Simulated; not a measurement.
Program: an electronic-structure code.

Input file:

```yaml
accuracy: low
crystal:
  lattice:
    - [5.70918, 0.0, 0.0]
    - [2.85459, 4.944295, 0.0]
    - [0.0, 0.0, 20.826908]
  atoms:
    - { symbol: Mg, position: [0.0, 0.0, 0.0480148] }
    - { symbol: O, position: [0.3333333, 0.8333333, 0.1039704] }
    - { symbol: Mg, position: [0.0, 0.5, 0.0480148] }
    - { symbol: O, position: [0.3333333, 0.3333333, 0.1039704] }
    - { symbol: Mg, position: [0.5, 1.0, 0.0480148] }
    - { symbol: O, position: [0.8333333, 0.8333333, 0.1039704] }
    - { symbol: Mg, position: [0.5, 0.5, 0.0480148] }
    - { symbol: O, position: [0.8333333, 0.3333333, 0.1039704] }
    - { symbol: Mg, position: [0.6666667, 0.6666667, 0.159926] }
    - { symbol: O, position: [0.0, 0.5, 0.2158815] }
    - { symbol: Mg, position: [0.6666667, 0.1666667, 0.159926] }
    - { symbol: O, position: [0.0, 1.0, 0.2158815] }
    - { symbol: Mg, position: [0.1666667, 0.6666667, 0.159926] }
    - { symbol: O, position: [0.5, 0.5, 0.2158815] }
    - { symbol: Mg, position: [0.1666667, 0.1666667, 0.159926] }
    - { symbol: O, position: [0.5, 1.0, 0.2158815] }
    - { symbol: Mg, position: [0.3333333, 0.3333333, 0.2718371] }
    - { symbol: O, position: [0.6666667, 0.1666667, 0.3277927] }
    - { symbol: Mg, position: [0.3333333, 0.8333333, 0.2718371] }
    - { symbol: O, position: [0.6666667, 0.6666667, 0.3277927] }
    - { symbol: Mg, position: [0.8333333, 0.3333333, 0.2718371] }
    - { symbol: O, position: [0.1666667, 0.1666667, 0.3277927] }
    - { symbol: Mg, position: [0.8333333, 0.8333333, 0.2718371] }
    - { symbol: O, position: [0.1666667, 0.6666667, 0.3277927] }
    - { symbol: "N", position: [0.6263781, 0.2768908, 0.5354704] }
    - { symbol: F, position: [0.6739652, 0.0166982, 0.5453374] }
    - { symbol: F, position: [0.8389767, 0.3244803, 0.5453374] }
    - { symbol: F, position: [0.3661924, 0.4894939, 0.5453374] }
basis:
  ecutwfc: 420.0
kpoints:
  mp_grid: { grid: [2, 2, 1] }
hamiltonian:
  xc: pbe
  pseudopotentials: { kind: paw, paw: { folder: soft_1 } }
scf:
  occupations: { method: fermi_dirac, width: 0.05 }
  lower_state_search: "off"
  max_iter: 74
md:
  timestep: 1
  n_steps: 25
  ensemble: nve
  initial_velocities: zero
  seed: 461828
  initial_site_velocities:
    - { site: 24, velocity: [0.03351, 0.0, -0.039936] }
    - { site: 25, velocity: [0.03351, 0.0, -0.039936] }
    - { site: 26, velocity: [0.03351, 0.0, -0.039936] }
    - { site: 27, velocity: [0.03351, 0.0, -0.039936] }
  constraints: [{ sites: [0, 1, 2, 3, 4, 5, 6, 7] }]
  temperature: 100000.0
```

Launched with:

```bash
$ dft run input.yaml --threads 2 --pin off --max-ram 5120MiB --backend cpu --events-out ev --progress --plain --runs-dir out
```

Task: What happens when this is run?

Result: The program refused the input.

```
Error: invalid value for `md.temperature`: is set but nothing consumes it — an nve run with initial_velocities: zero has no temperature; set ensemble: nvt_langevin / nvt_nose_hoover / npt_langevin, or initial_velocities: maxwell_boltzmann, or drop the field
```

Timing: the PBE dynamics run behind this (28 atoms in its input) lasted 0.02 s of wall time on 2 threads of Arm Neoverse V2. The host was shared with other jobs. The program was a development build.
